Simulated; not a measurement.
**In2Se3: guest atoms put in**

Aim: for In2Se3, relax the crystal, put K on empty sites and find the uptake energy and the swelling and put Ca on empty sites and find the uptake energy and the swelling.

Computed with an electronic-structure code (DFT r2SCAN, scalar-relativistic, plane waves, PAW, unless a step's input says otherwise).

### 1 The structure to begin with

Symmetry: P-1, No. 2, triclinic system. The conventional cell has a = 3.975 Å, b = 3.976 Å, c = 9.864 Å, α = 89.81°, β = 89.90°, γ = 60.03°. Around In (site symmetry 1) lie 6 Se at 2.65 to 2.96 Å. Se (site symmetry -1) has 6 In at 2.96 Å as nearest neighbours. Se (site symmetry 1) has 3 In at 2.65 Å as nearest neighbours.

Cell or atoms stand a little off a more symmetric structure (P-3m1 at a tolerance of 0.3 Å), so results at this geometry aren't those of that ideal crystal.

Coordinates:

```cif
data_structure
_symmetry_space_group_name_H-M 'P-1'
_symmetry_Int_Tables_number 2
_cell_length_a 3.9754
_cell_length_b 3.9757
_cell_length_c 9.8641
_cell_angle_alpha 89.810
_cell_angle_beta 89.905
_cell_angle_gamma 60.029
_cell_volume 135.05
loop_
_atom_site_label
_atom_site_type_symbol
_atom_site_symmetry_multiplicity
_atom_site_Wyckoff_symbol
_atom_site_fract_x
_atom_site_fract_y
_atom_site_fract_z
_atom_site_occupancy
In1 In 2 i 0.33315 0.33417 0.81037 1
Se1 Se 1 a 0.00000 0.00000 0.00000 1
Se2 Se 2 i 0.33344 0.33118 0.32365 1
```

Source of the structure: the Materials Project (structure only).

### 2 A first look at the start

File input.yaml:

```yaml
crystal:
  lattice:
    - [3.9754087609, 0.0, 0.0]
    - [1.986098734, 3.4440312671, 0.0]
    - [0.0164400351, 0.028333768, 9.864078364]
  atoms:
    - { symbol: In, position: [0.33315194, 0.33416877, 0.8103707] }
    - { symbol: In, position: [0.66684806, 0.66583123, 0.1896293] }
    - { symbol: Se, position: [0.0, 0.0, 0.0] }
    - { symbol: Se, position: [0.3334388, 0.33118431, 0.32365472] }
    - { symbol: Se, position: [0.6665612, 0.66881569, 0.67634528] }
basis:
  ecutwfc: 500
kpoints:
  mp_grid: { grid: [6, 6, 2] }
hamiltonian:
  xc: r2scan
scf:
  occupations: { method: gaussian, width: 0.1 }
output:
  forces: true
  stress: true
  eigenvalues: true
```

The run is started by

```
dft run input.yaml --threads 2 --pin off --max-ram 5120MiB --backend cpu --events-out ev --progress --plain --runs-dir out
```

Standard output, shortened:

```text
Warning: RAYON_NUM_THREADS=2 ignored (pool sized by the plan → 2); use --threads N
[...]
Pseudopotentials: kind: paw
Pseudopotential: In, paw, valence charge 13, recommended cutoff 500 eV (meta_gga), In.paw
Pseudopotential: Se, paw, valence charge 16, recommended cutoff 500 eV (meta_gga), Se.paw
Functional definition: r2SCAN
[...]
Crystal: 5 atoms, lattice volume = 135.053 Å³
Basis set: ecut = 500 eV, 3431 PW (Γ), exchange–correlation on 120×120×288 points (64 copies of the dense FFT grid, shifted against one another)
Bands: 45, of which v1, the nominal top of the filled ones, is band 37 counted from 1 (36 counted from 0)
Symmetry: 2 space group operations
[...]
SCF converged after 7 iterations
Free energy (F): -27661.280620 eV
[...]
E sigma→0 (E₀):  -27661.280615 eV
Entropy (-TS):   -0.000010 eV (-0.002 meV/atom)
Fermi energy:    7.073210 eV
[...]
--- Forces (eV/Å), atoms counted from 1 ---
  atom   1  In     0.00261099     0.00331890     0.02241287
  atom   2  In    -0.00261099    -0.00331890    -0.02241287
  atom   3  Se     0.00000000     0.00000000     0.00000000
  atom   4  Se     0.00166846     0.00239458     0.00229154
  atom   5  Se    -0.00166846    -0.00239458    -0.00229154
[...]
--- Stress (GPa, compression-positive) ---
       -0.023221       0.005117      -0.004310
        0.005117      -0.019085      -0.007935
       -0.004310      -0.007934      -0.046814
  P = ⅓ Tr σ = -0.0297 GPa (-0.297 kbar)
--- Band table (eV; the first three rows and the last of 40) ---
[...]
```

Run time: 16 s. Hardware: 2 threads of Arm Neoverse V2, shared host; peak memory 0.78 GiB.

Read-out: pressure 0.0 GPa, largest force 0.02 eV/Å, gap on this mesh 0.51 eV. By this gap the next run takes a mesh of 10×10×4 and a smearing of 0.02 eV.

### 3 Full relaxation

Edit input.yaml of step 2 so:

```diff
@@ -14,3 +14,3 @@
 kpoints:
-  mp_grid: { grid: [6, 6, 2] }
+  mp_grid: { grid: [10, 10, 4] }
 hamiltonian:
@@ -18,3 +18,3 @@
 scf:
-  occupations: { method: gaussian, width: 0.1 }
+  occupations: { method: gaussian, width: 0.02 }
 output:
@@ -23 +23,6 @@
   eigenvalues: true
+relax:
+  adjacent_minimum: "off"
+  f_tol: 0.02
+  max_steps: 70
+  cell: { stress_tol: 0.1 }
```

The run is started by

```
dft run input.yaml --threads 2 --pin off --max-ram 5120MiB --backend cpu --events-out ev --progress --plain --runs-dir out
```

Standard output, shortened:

```text
Warning: RAYON_NUM_THREADS=2 ignored (pool sized by the plan → 2); use --threads N
[...]
[... 4 set-up lines as earlier in the session ...]
[...]
Crystal: 5 atoms, lattice volume = 135.053 Å³
[...]
  cell:  # Å, volume = 135.0534 Å³
    - [3.9754087609, 0.0, 0.0]
    - [1.986098734, 3.4440312671, 0.0]
    - [0.0164400351, 0.028333768, 9.864078364]
  atoms:
    - { symbol: In, position: [0.33315194000000004, 0.33416877000000006, 0.8103707000000001] }
    - { symbol: In, position: [0.66684806, 0.66583123, 0.18962930000000003] }
    - { symbol: Se, position: [0.0, 0.0, 0.0] }
    - { symbol: Se, position: [0.33343880000000004, 0.33118431, 0.32365472] }
    - { symbol: Se, position: [0.6665612000000001, 0.66881569, 0.67634528] }
```

Wall time 2.6 min (2 threads of Arm Neoverse V2, shared host); peak memory 1.4 GiB.

The steps of the relaxation:

| step | E - E(step 1) (eV/cell) | largest force component (eV/Å) | pressure (GPa) | volume (Å³) |
| --- | --- | --- | --- | --- |
| 1 | 0.0000 | 0.0193 | -0.06 | 135.05 |
| 2 | 0.0000 | 0.0193 | -0.06 | 135.05 |

Step 1 is the start. Step 2 repeats the geometry before it on a plane-wave basis chosen anew for that cell, so its energy need not be comparable with the rows above.

|  | before | after | change |
| --- | --- | --- | --- |
| a (Å) | 3.975 | 3.975 | 0.0 % |
| b (Å) | 3.976 | 3.976 | 0.0 % |
| c (Å) | 9.864 | 9.864 | 0.0 % |
| volume (Å³/atom) | 27.01 | 27.01 | 0.0 % |
| shortest distance (Å) | 2.649 | 2.649 | 0.0 % |
| space group (0.01 Å) | P-1 | P-1 | same |

The run keeps the 2 symmetry operations of the start, so it could not have lowered the symmetry.

### 4 Changing settings: mp_grid.shift [0.5, 0.5, 0.5]

Edit input.yaml of step 3 so:

```diff
@@ -14,3 +14,3 @@
 kpoints:
-  mp_grid: { grid: [10, 10, 4] }
+  mp_grid: { grid: [10, 10, 4], shift: [0.5, 0.5, 0.5] }
 hamiltonian:
@@ -21,8 +21,3 @@
   forces: true
+  eigenvalues: true
   stress: true
-  eigenvalues: true
-relax:
-  adjacent_minimum: "off"
-  f_tol: 0.02
-  max_steps: 70
-  cell: { stress_tol: 0.1 }
```

The run is started by

```
dft run input.yaml --threads 2 --pin off --max-ram 5120MiB --backend cpu --events-out ev --progress --plain --runs-dir out
```

Standard output, shortened:

```text
Warning: RAYON_NUM_THREADS=2 ignored (pool sized by the plan → 2); use --threads N
[...]
[... 4 set-up lines as earlier in the session ...]
[...]
Crystal: 5 atoms, lattice volume = 135.053 Å³
[...]
  atom   2  In    -0.00250955    -0.00327537    -0.01897625
  atom   3  Se     0.00000000     0.00000000     0.00000000
  atom   4  Se     0.00156685     0.00221790     0.00528595
  atom   5  Se    -0.00156685    -0.00221790    -0.00528595
[...]
--- Stress (GPa, compression-positive) ---
       -0.071709       0.003116      -0.004596
        0.003116      -0.065673      -0.008328
       -0.004596      -0.008328      -0.033667
  P = ⅓ Tr σ = -0.0570 GPa (-0.570 kbar)
--- Band table (eV; the first three rows and the last of 200) ---
[...]
```

Wall time 77 s (2 threads of Arm Neoverse V2, shared host); peak memory 1.3 GiB.

| run | ending | energy change | pressure (GPa) | gap (eV) | force (eV/Å) | cycles | time |
| --- | --- | --- | --- | --- | --- | --- | --- |
| step 3 | converged | 0 | -0.1 | 0.54 | 0.02 | - | 2.6 min |
| variant | converged | -0.1 meV/atom | -0.1 | 0.63 | 0.02 | 7 | 77 s |

Changing the k-point mesh moves the energy by -0.1 meV/atom, and the gap on the mesh goes from 0.54 to 0.63 eV. The energy is not variational in the mesh, so the sign tells nothing. A gap read on a mesh depends on which points the mesh holds, and a coarse mesh shifts the density too.

### 5 Case: 1 K put on empty site 1 in one host cell

The empty site lies 2.87 Å from the nearest host atom; the cell of 1 host cell is widened for the start only if the site is tight.

The cell holds 2 In, 3 Se, 1 K: a = 3.975 Å, b = 3.976 Å, c = 10.870 Å, α = 89.83°, β = 89.91°, γ = 60.03°.

### 6 Probe: one point at the start

File input.yaml:

```yaml
crystal:
  lattice:
    - [3.9754087609, 0.0, 0.0]
    - [1.986098734, 3.4440312671, 0.0]
    - [0.0164400351, 0.028333768, 10.8698924797]
  atoms:
    - { symbol: In, position: [0.3331514961, 0.3340244139, 0.8279174998] }
    - { symbol: In, position: [0.6668485039, 0.6659755861, 0.1720825002] }
    - { symbol: Se, position: [0.0, 0.0, 0.0] }
    - { symbol: Se, position: [0.3334395576, 0.3314306935, 0.2937062652] }
    - { symbol: Se, position: [0.6665604424, 0.6685693065, 0.706293735] }
    - { symbol: K, position: [0.0, 0.0, 0.5000000003] }
basis:
  ecutwfc: 500
kpoints:
  mp_grid: { grid: [6, 6, 2] }
hamiltonian:
  xc: r2scan
scf:
  occupations: { method: gaussian, width: 0.1 }
output:
  forces: true
  stress: true
  eigenvalues: true
```

The run is started by

```
dft run input.yaml --threads 2 --pin off --max-ram 5120MiB --backend cpu --events-out ev --progress --plain --runs-dir out
```

Standard output:

```text
Warning: RAYON_NUM_THREADS=2 ignored (pool sized by the plan → 2); use --threads N
Engine: dft, aarch64-unknown-linux-gnu
[... 3 set-up lines as earlier in the session ...]
Pseudopotential: K, paw, valence charge 9, recommended cutoff 500 eV (meta_gga), K.paw
[... 1 set-up line as earlier in the session ...]
  parameter k0 = 0.174
  parameter k1 = 0.065
  parameter a1 = 4.9479
  exchange = r2scan_x(k0 = k0, k1 = k1, a1 = a1)
  correlation = r2scan_c
Crystal: 6 atoms, lattice volume = 148.824 Å³
Basis set: ecut = 500 eV, 3799 PW (Γ), exchange–correlation on 120×120×320 points (64 copies of the dense FFT grid, shifted against one another)
Bands: 50, of which v1, the nominal top of the filled ones, is band 42 counted from 1 (41 counted from 0)
[... 1 set-up line as earlier in the session ...]
Space group: P-1 (ITA 2), of the structure as read, at distance tolerance 5.3e-5 Å
k-points: 40 of 72
Non-local potential: In, projectors of the file, l = 0: 2, l = 1: 2, l = 2: 2, l = 3: 2
Non-local potential: Se, projectors of the file, l = 0: 2, l = 1: 2, l = 2: 3, l = 3: 1
Non-local potential: K, projectors of the file, l = 0: 3, l = 1: 2, l = 2: 2
PAW form: soft (Blöchl's): semilocal exchange-correlation on the pseudo side does not see the compensation charge
PAW frozen core: In, regenerated for the run's functional (the file was generated under x = pbe(κ = 0.804, μ = 0.2195149727645171), c = pbe(β = 0.06672455060314922))
PAW frozen core: Se, regenerated for the run's functional (the file was generated under x = pbe(κ = 0.804, μ = 0.2195149727645171), c = pbe(β = 0.06672455060314922))
PAW frozen core: K, regenerated for the run's functional (the file was generated under x = pbe(κ = 0.804, μ = 0.2195149727645171), c = pbe(β = 0.06672455060314922))
PAW one-centre angular grid: In, 590 points (default); XC on 289 of its mesh's 2783 points in the sphere
PAW one-centre angular grid: Se, 590 points (default); XC on 160 Gauss nodes
PAW one-centre angular grid: K, 302 points (default); XC on 160 Gauss nodes
Initial density: superposition of atomic densities (neutral atoms: chi_scale 0, normalization atom), corrected by the library's trained network
Initial wavefunctions: pseudopotential atomic-orbital guess
Functional: x = r2scan, c = r2scan; τ floored in thin density (d = 2e-4 eV/Å³)
SCF iter   1: F=—  HF=-29205.398290 eV  |F-HF|=—  |Δ(HF+E_count)|=         —  Δρ=5.62e-3  dr2=4.54e-2  dr2_τ=1.82e-2  ethr=1.77e-3  ⟨swp⟩=8.0  Hψ=8406  notcnv=0  defer=3
preconditioner: auto → LDOS  [insulator: Δε(μ)=0.147 eV  Ē_g=14.911 eV  σ=0.100 eV  W_gap=0.52  n_scr=38 (ndim 8)  ℏωp=21.7 eV  f_vac=0.049  D(μ)=2.16/eV (n_scr^D=4)  ε∞_Penn≈3.1  β→1.0]
SCF iter   2: F=—  HF=-29205.457140 eV  |F-HF|=—  |Δ(HF+E_count)|=   5.88e-2  Δρ=3.28e-3  dr2=1.44e-2  dr2_τ=5.85e-4  ethr=5.47e-5  ⟨swp⟩=2.1  Hψ=4210  notcnv=0  defer=114
SCF iter   3: F=—  HF=-29205.449341 eV  |F-HF|=—  |Δ(HF+E_count)|=   7.80e-3  Δρ=6.42e-4  dr2=6.32e-4  dr2_τ=1.03e-5  ethr=1.74e-5  ⟨swp⟩=2.0  Hψ=3552  notcnv=0  defer=74
automatic band count: iteration 3 solves 49 bands in place of 50: the levels show a gap, and the empty bands left out lie too high to hold charge; the band table lists the bands solved (type scf.n_extra_bands for more)
SCF iter   4: F=—  HF=-29205.449357 eV  |F-HF|=—  |Δ(HF+E_count)|=   1.67e-5  Δρ=1.65e-4  dr2=2.71e-5  dr2_τ=5.54e-6  ethr=7.61e-7  ⟨swp⟩=2.0  Hψ=3551  notcnv=0  defer=74
SCF iter   5: F=—  HF=-29205.449439 eV  |F-HF|=—  |Δ(HF+E_count)|=   8.14e-5  Δρ=5.01e-5  dr2=6.13e-6  dr2_τ=1.82e-7  ethr=3.26e-8  ⟨swp⟩=2.0  Hψ=3551  notcnv=0  defer=74
SCF iter   6: F=—  HF=-29205.449438 eV  |F-HF|=—  |Δ(HF+E_count)|=   5.57e-7  Δρ=2.54e-5  dr2=9.06e-7  dr2_τ=2.30e-8  ethr=7.39e-9  ⟨swp⟩=2.0  Hψ=3552  notcnv=0  defer=74
SCF iter   7: F=-29205.449438 eV  HF=-29205.449438 eV  |F-HF|=4.90e-8  |Δ(HF+E_count)|=   6.51e-8  Δρ=6.22e-6  dr2=7.96e-8  dr2_τ=8.97e-9  ethr=1.20e-10  ⟨swp⟩=7.2  Hψ=9455  notcnv=0
SCF 1 converged in 7 iterations: F = -29205.449438 eV  dr2 = 7.96e-8
SCF converged after 7 iterations
Free energy (F): -29205.449438 eV
Harris-Foulkes:  -29205.449438 eV  (|F-HF|=4.90e-8)
Internal energy: -29205.438810 eV  (E = F + TS)
E sigma→0 (E₀):  -29205.444124 eV
Entropy (-TS):   -0.010628 eV (-1.771 meV/atom)
Fermi energy:    9.709526 eV
--- Per-component energies (eV) ---
  E_band       = -1305.202639
  E_kinetic    = 1103.138805
  E_local      = -10815.851473  (includes V_loc(G=0)·N_el)
  E_nonlocal   = -1036.763013
  E_hartree    = 5077.454778
  E_xc         = -833.936415
  E_vxc        = -720.285008  (∫ρ·V_xc dr)
  E_paw        = -14932.913913  (= ΣΔE_a)
  E_vpaw       = -31.143696  (= ΣTr[D̂ρ^β])
  E_aug_tail   = -0.000610  (compensation charges beyond the density's cutoff)
  E_vtau       = 40.786709  (kinetic-family band-sum trace: ∫τ·v_τ [+ j·A + Jᵃ·Aᵃ] dr)
  E_ewald      = -7763.007566
  E_core_change = -3.559404  (= ΣΔE_core)
  E_smearing   = -0.010628  (= −TS)
  E_closure    = -0.000000  (closes the sum)
  Σ components = -29205.449438   (vs F -29205.449438, Δ=0.00e0)
--- Forces (eV/Å), atoms counted from 1 ---
  atom   1  In     0.00284174     0.00373921     1.76392060
  atom   2  In    -0.00284174    -0.00373921    -1.76392060
  atom   3  Se     0.00000000     0.00000000     0.00000000
  atom   4  Se     0.00886319     0.01408428     1.00577651
  atom   5  Se    -0.00886319    -0.01408428    -1.00577651
  atom   6  K      0.00000000     0.00000000     0.00000000
  max |Σ_I F_I| component: 0.00e0 eV/Å
--- Stress (GPa, compression-positive) ---
        5.660203       0.012946      -0.028566
        0.012946       5.619134      -0.051663
       -0.028566      -0.051663       2.993065
  P = ⅓ Tr σ = 4.7575 GPa (47.575 kbar)
--- Band table (eV; the first three rows and the last of 40) ---
  k-point 0: bands = ["-39.5155", "-39.5155", "-39.5155", "-39.5155", "-39.4902", "-39.4902", "-39.4899", "-39.4899", "-39.4781", "-39.4781", "-39.0581", "-39.0570", "-39.0560", "-39.0445", "-39.0444", "-23.0305", "-6.3243", "-6.2294", "-6.2291", "-6.2168", "-6.2163", "-6.1950", "-6.1165", "-6.1030", "-6.1030", "-6.0934", "-6.0933", "-5.6928", "-5.6915", "-5.6033", "-4.8581", "-4.2945", "2.8330", "4.1724", "7.0475", "7.0496", "7.1371", "7.1383", "7.1408", "8.0189", "8.0220", "8.9849", "10.9131", "11.5637", "12.9403", "13.3221", "13.3263", "14.2797", "14.5706"]
  k-point 1: bands = ["-39.5155", "-39.5155", "-39.5155", "-39.5155", "-39.4902", "-39.4902", "-39.4899", "-39.4899", "-39.4781", "-39.4781", "-39.0581", "-39.0570", "-39.0560", "-39.0445", "-39.0444", "-23.0305", "-6.3409", "-6.2293", "-6.2290", "-6.2169", "-6.2164", "-6.1970", "-6.1309", "-6.1032", "-6.1032", "-6.0932", "-6.0931", "-5.6928", "-5.6915", "-5.3989", "-5.1384", "-4.1776", "2.6567", "4.6227", "6.4775", "7.0422", "7.0436", "7.1456", "7.1495", "8.0143", "8.0176", "9.8037", "10.5861", "11.6308", "12.4621", "13.5208", "13.5247", "14.1615", "14.1698"]
  k-point 2: bands = ["-39.5155", "-39.5155", "-39.5154", "-39.5154", "-39.4902", "-39.4902", "-39.4899", "-39.4899", "-39.4781", "-39.4781", "-39.0580", "-39.0570", "-39.0561", "-39.0445", "-39.0443", "-23.0241", "-6.4696", "-6.4132", "-6.2130", "-6.2017", "-6.1407", "-6.1368", "-6.1249", "-6.1058", "-6.1007", "-6.0896", "-5.9915", "-5.8286", "-5.7078", "-5.2821", "-4.7121", "-4.0320", "2.9302", "4.0728", "5.7367", "5.8900", "6.6299", "6.8446", "6.8936", "7.1794", "7.9522", "10.3578", "10.8647", "12.5202", "12.7667", "13.3431", "13.7679", "14.0154", "14.3739"]
  k-point 39: bands = ["-39.5155", "-39.5155", "-39.5151", "-39.5151", "-39.4902", "-39.4902", "-39.4900", "-39.4900", "-39.4779", "-39.4779", "-39.0579", "-39.0571", "-39.0561", "-39.0444", "-39.0442", "-23.0047", "-6.7536", "-6.6332", "-6.1920", "-6.1743", "-6.1633", "-6.1428", "-6.0759", "-6.0739", "-6.0653", "-6.0605", "-6.0309", "-5.7574", "-5.7555", "-4.2726", "-4.1453", "-3.3548", "2.0683", "2.7300", "3.8885", "5.5296", "5.5945", "5.7090", "6.1318", "7.1599", "7.6644", "8.6821", "10.5786", "11.7241", "12.1267", "13.7178", "14.1926", "14.3409", "14.7786"]
```

Wall time 18 s (2 threads of Arm Neoverse V2, shared host); peak memory 0.86 GiB.

From the probe: pressure 4.8 GPa, largest force 1.76 eV/Å, gap on this mesh none (metal). Stress or forces are large, so a loose relaxation on a coarse mesh comes first.

### 7 A loose first relaxation

Edit input.yaml of step 6 so:

```diff
@@ -24 +24,6 @@
   eigenvalues: true
+relax:
+  adjacent_minimum: "off"
+  f_tol: 0.0325
+  max_steps: 70
+  cell: { stress_tol: 0.24 }
```

The run is started by

```
dft run input.yaml --threads 2 --pin off --max-ram 5120MiB --backend cpu --events-out ev --progress --plain --runs-dir out
```

Standard output, shortened:

```text
Warning: RAYON_NUM_THREADS=2 ignored (pool sized by the plan → 2); use --threads N
[...]
[... 5 set-up lines as earlier in the session ...]
[...]
Crystal: 6 atoms, lattice volume = 148.824 Å³
[...]
relax step   4: F+E_penalty+E_count = -29205.85728048 eV  Δ(F+E_penalty+E_count) = -2.572e-2 eV  max|allowed force component| = 4.379e-3 eV/Å  Δτ_max = 0.0534 Å  P = -0.208 GPa  Ω = 160.037 Å³  energy of the carried Pulay correction = -9.162e-4 eV  (7 SCF iters, dr2 threshold 6.00e-7 eV, accepted)
[...]
```

(Part 1 of 3 ends here.)
